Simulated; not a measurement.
Molecular dynamics of Na₂PSe₃

input.yaml

```yaml
crystal:
  lattice:
    - [5.967036, -6.706035, 0.0]
    - [5.967036, 6.706035, 0.0]
    - [0.0, 0.0, 8.101878]
  atoms:
    - { symbol: Na, position: [0.76655154, 0.75462908, 0.26294146] }
    - { symbol: Na, position: [0.82364159, 0.73152093, 0.79456038] }
    - { symbol: Na, position: [0.16375865, 0.79045456, 0.2151062] }
    - { symbol: Na, position: [0.95245529, 0.26755575, 0.8594514] }
    - { symbol: Na, position: [0.19531272, 0.26440016, 0.2273744] }
    - { symbol: Na, position: [0.66103184, 0.18634515, 0.25203848] }
    - { symbol: Na, position: [0.26827345, 0.71320557, 0.74305138] }
    - { symbol: Na, position: [0.30546505, 0.26402288, 0.70990305] }
    - { symbol: P, position: [0.9160935, 0.06110596, 0.45909583] }
    - { symbol: P, position: [0.45217956, 0.59538886, 0.06349832] }
    - { symbol: P, position: [0.08099251, 0.92220289, 0.53477916] }
    - { symbol: P, position: [0.60178774, 0.44620719, 0.9390635] }
    - { symbol: Se, position: [1.00700401, 0.30282464, 0.49077652] }
    - { symbol: Se, position: [0.71418981, 0.00888309, 0.5757817] }
    - { symbol: Se, position: [0.92630026, 0.03544745, 0.1579455] }
    - { symbol: Se, position: [0.19494179, 0.49337187, 1.03168102] }
    - { symbol: Se, position: [0.51857561, 0.82334904, 0.95977095] }
    - { symbol: Se, position: [0.32787409, 0.98231025, 0.46163431] }
    - { symbol: Se, position: [0.60493492, 0.4869258, 0.66820342] }
    - { symbol: Se, position: [0.49286698, 0.57725258, 0.33672812] }
    - { symbol: Se, position: [0.85133654, 0.51583787, 0.04750047] }
    - { symbol: Se, position: [0.54418771, 0.20915564, -0.04032676] }
    - { symbol: Se, position: [-0.00341238, 0.68326181, 0.51537825] }
    - { symbol: Se, position: [0.09631943, 0.9930782, 0.81995334] }
basis:
  ecutwfc: 420.0
kpoints:
  mp_grid: { grid: [1, 1, 2] }
hamiltonian:
  xc: pbe
scf:
  occupations: { method: fermi_dirac, width: 0.002 }
  lower_state_search: "off"
  max_iter: 92
md:
  timestep: 2
  n_steps: 200
  ensemble: nvt_nose_hoover
  temperature: 1170.0
  initial_velocities: maxwell_boltzmann
  seed: 725601
  nose_hoover: { tau: 50.0, chain_length: 1 }
```

Run as:

```bash
$ dft run input.yaml --threads 2 --pin off --max-ram 5120MiB --backend cpu --events-out ev --progress --plain --runs-dir out
```

It goes on from the last frame of an earlier run, with new velocities.

Output, in part (step lines):

```
md step     0: t =     0.00 fs  T =  1170.0 K  F+E_penalty+E_count = -80558.53034218 eV  E_kin = 3.478387 eV  conserved = -80555.05195561 eV  (9 SCF iters)
md step     1: t =     2.00 fs  T =  1166.5 K  F+E_penalty+E_count = -80558.51995565 eV  E_kin = 3.467955 eV  conserved = -80555.05200472 eV  (8 SCF iters)
md step     2: t =     4.00 fs  T =  1168.0 K  F+E_penalty+E_count = -80558.52447159 eV  E_kin = 3.472329 eV  conserved = -80555.05217813 eV  (8 SCF iters)
md step     3: t =     6.00 fs  T =  1173.4 K  F+E_penalty+E_count = -80558.54097310 eV  E_kin = 3.488616 eV  conserved = -80555.05243869 eV  (8 SCF iters)
md step     4: t =     8.00 fs  T =  1181.4 K  F+E_penalty+E_count = -80558.56509013 eV  E_kin = 3.512426 eV  conserved = -80555.05275620 eV  (8 SCF iters)
md step     5: t =    10.00 fs  T =  1190.2 K  F+E_penalty+E_count = -80558.59149993 eV  E_kin = 3.538389 eV  conserved = -80555.05310287 eV  (4 SCF iters)
md step     6: t =    12.00 fs  T =  1197.7 K  F+E_penalty+E_count = -80558.61440696 eV  E_kin = 3.560656 eV  conserved = -80555.05344717 eV  (3 SCF iters)
md step     7: t =    14.00 fs  T =  1202.0 K  F+E_penalty+E_count = -80558.62806659 eV  E_kin = 3.573446 eV  conserved = -80555.05375306 eV  (3 SCF iters)
[... lines left out ...]
md step   200: t =   400.00 fs  T =  1267.2 K  F+E_penalty+E_count = -80557.67605781 eV  E_kin = 3.767504 eV  conserved = -80555.05416518 eV  (8 SCF iters)
```

The steps, from the saved trajectory:

```json
{"time (fs)": "0", "T (K)": "1170", "potential energy less start (eV)": "0.000", "conserved less start (meV/atom)": "0.00"}
{"time (fs)": "12", "T (K)": "1198", "potential energy less start (eV)": "-0.084", "conserved less start (meV/atom)": "-0.06"}
{"time (fs)": "24", "T (K)": "1134", "potential energy less start (eV)": "0.099", "conserved less start (meV/atom)": "-0.07"}
{"time (fs)": "36", "T (K)": "940", "potential energy less start (eV)": "0.684", "conserved less start (meV/atom)": "0.01"}
{"time (fs)": "48", "T (K)": "878", "potential energy less start (eV)": "0.932", "conserved less start (meV/atom)": "-0.02"}
{"time (fs)": "60", "T (K)": "865", "potential energy less start (eV)": "1.109", "conserved less start (meV/atom)": "-0.02"}
{"time (fs)": "72", "T (K)": "858", "potential energy less start (eV)": "1.340", "conserved less start (meV/atom)": "0.03"}
{"time (fs)": "84", "T (K)": "1021", "potential energy less start (eV)": "1.163", "conserved less start (meV/atom)": "0.01"}
{"time (fs)": "96", "T (K)": "1268", "potential energy less start (eV)": "0.857", "conserved less start (meV/atom)": "-0.04"}
{"time (fs)": "108", "T (K)": "1346", "potential energy less start (eV)": "1.089", "conserved less start (meV/atom)": "0.02"}
{"time (fs)": "120", "T (K)": "1452", "potential energy less start (eV)": "1.184", "conserved less start (meV/atom)": "0.03"}
{"time (fs)": "132", "T (K)": "1587", "potential energy less start (eV)": "1.111", "conserved less start (meV/atom)": "-0.02"}
{"time (fs)": "144", "T (K)": "1602", "potential energy less start (eV)": "1.217", "conserved less start (meV/atom)": "-0.01"}
{"time (fs)": "156", "T (K)": "1563", "potential energy less start (eV)": "1.289", "conserved less start (meV/atom)": "0.05"}
{"time (fs)": "168", "T (K)": "1600", "potential energy less start (eV)": "0.944", "conserved less start (meV/atom)": "0.01"}
{"time (fs)": "180", "T (K)": "1558", "potential energy less start (eV)": "0.633", "conserved less start (meV/atom)": "-0.04"}
{"time (fs)": "192", "T (K)": "1285", "potential energy less start (eV)": "0.906", "conserved less start (meV/atom)": "-0.02"}
{"time (fs)": "204", "T (K)": "993", "potential energy less start (eV)": "1.309", "conserved less start (meV/atom)": "-0.01"}
{"time (fs)": "216", "T (K)": "842", "potential energy less start (eV)": "1.427", "conserved less start (meV/atom)": "0.01"}
{"time (fs)": "228", "T (K)": "858", "potential energy less start (eV)": "1.151", "conserved less start (meV/atom)": "-0.04"}
{"time (fs)": "240", "T (K)": "902", "potential energy less start (eV)": "0.861", "conserved less start (meV/atom)": "-0.02"}
{"time (fs)": "252", "T (K)": "996", "potential energy less start (eV)": "0.483", "conserved less start (meV/atom)": "-0.03"}
{"time (fs)": "264", "T (K)": "1125", "potential energy less start (eV)": "0.042", "conserved less start (meV/atom)": "-0.04"}
{"time (fs)": "276", "T (K)": "1216", "potential energy less start (eV)": "-0.275", "conserved less start (meV/atom)": "-0.09"}
{"time (fs)": "288", "T (K)": "1129", "potential energy less start (eV)": "-0.076", "conserved less start (meV/atom)": "-0.06"}
{"time (fs)": "300", "T (K)": "997", "potential energy less start (eV)": "0.281", "conserved less start (meV/atom)": "-0.03"}
{"time (fs)": "312", "T (K)": "941", "potential energy less start (eV)": "0.457", "conserved less start (meV/atom)": "-0.05"}
{"time (fs)": "324", "T (K)": "911", "potential energy less start (eV)": "0.622", "conserved less start (meV/atom)": "-0.03"}
{"time (fs)": "336", "T (K)": "968", "potential energy less start (eV)": "0.596", "conserved less start (meV/atom)": "-0.02"}
{"time (fs)": "348", "T (K)": "1149", "potential energy less start (eV)": "0.274", "conserved less start (meV/atom)": "-0.04"}
{"time (fs)": "360", "T (K)": "1299", "potential energy less start (eV)": "0.097", "conserved less start (meV/atom)": "-0.07"}
{"time (fs)": "372", "T (K)": "1240", "potential energy less start (eV)": "0.508", "conserved less start (meV/atom)": "-0.01"}
{"time (fs)": "384", "T (K)": "1225", "potential energy less start (eV)": "0.749", "conserved less start (meV/atom)": "0.03"}
{"time (fs)": "396", "T (K)": "1313", "potential energy less start (eV)": "0.666", "conserved less start (meV/atom)": "-0.11"}
```

All steps were run. The conserved energy stayed within 0.11 meV per atom of its start (net change -0.092 meV per atom), so the integration is sound. A run of 0.4 ps of so small a system gives no equilibrium averages. The smearing is very narrow for this mesh. Limits of this set-up: coarse k mesh.

Mean squared displacements from the first frame to the last, about the centre of mass: Na 1.31 Å², P 0.11 Å², Se 0.27 Å².

Last frame:

```xyz
24
Lattice="5.9670 -6.7060 0.0000 5.9670 6.7060 0.0000 0.0000 0.0000 8.1019" Properties=species:S:1:pos:R:3
Na 8.678 -0.040 2.265
Na 8.906 -0.212 6.500
Na 5.930 4.182 1.944
Na 5.545 -4.362 6.519
Na 2.648 0.507 0.946
Na 7.215 -3.268 2.266
Na 6.225 2.650 5.320
Na 3.496 -0.838 5.466
P 6.192 -5.761 3.709
P 6.293 1.052 0.722
P 6.181 5.531 4.572
P 5.936 -0.888 7.797
Se 8.284 -4.879 4.093
Se 4.153 -5.062 4.532
Se 5.687 -5.671 1.549
Se 4.660 2.350 7.712
Se 8.451 1.731 8.222
Se 8.062 4.326 3.700
Se 6.276 -0.487 5.399
Se 5.840 0.612 2.935
Se 7.774 -2.005 0.176
Se 4.124 -2.308 0.132
Se 4.061 4.375 3.866
Se 6.354 5.960 6.748
```

The run took 16 min on 2 threads of Intel(R) Xeon(R) Platinum 8259CL CPU @ 2.50GHz (Skylake/Cascade Lake) (shared host), peak memory 1.5 GiB.
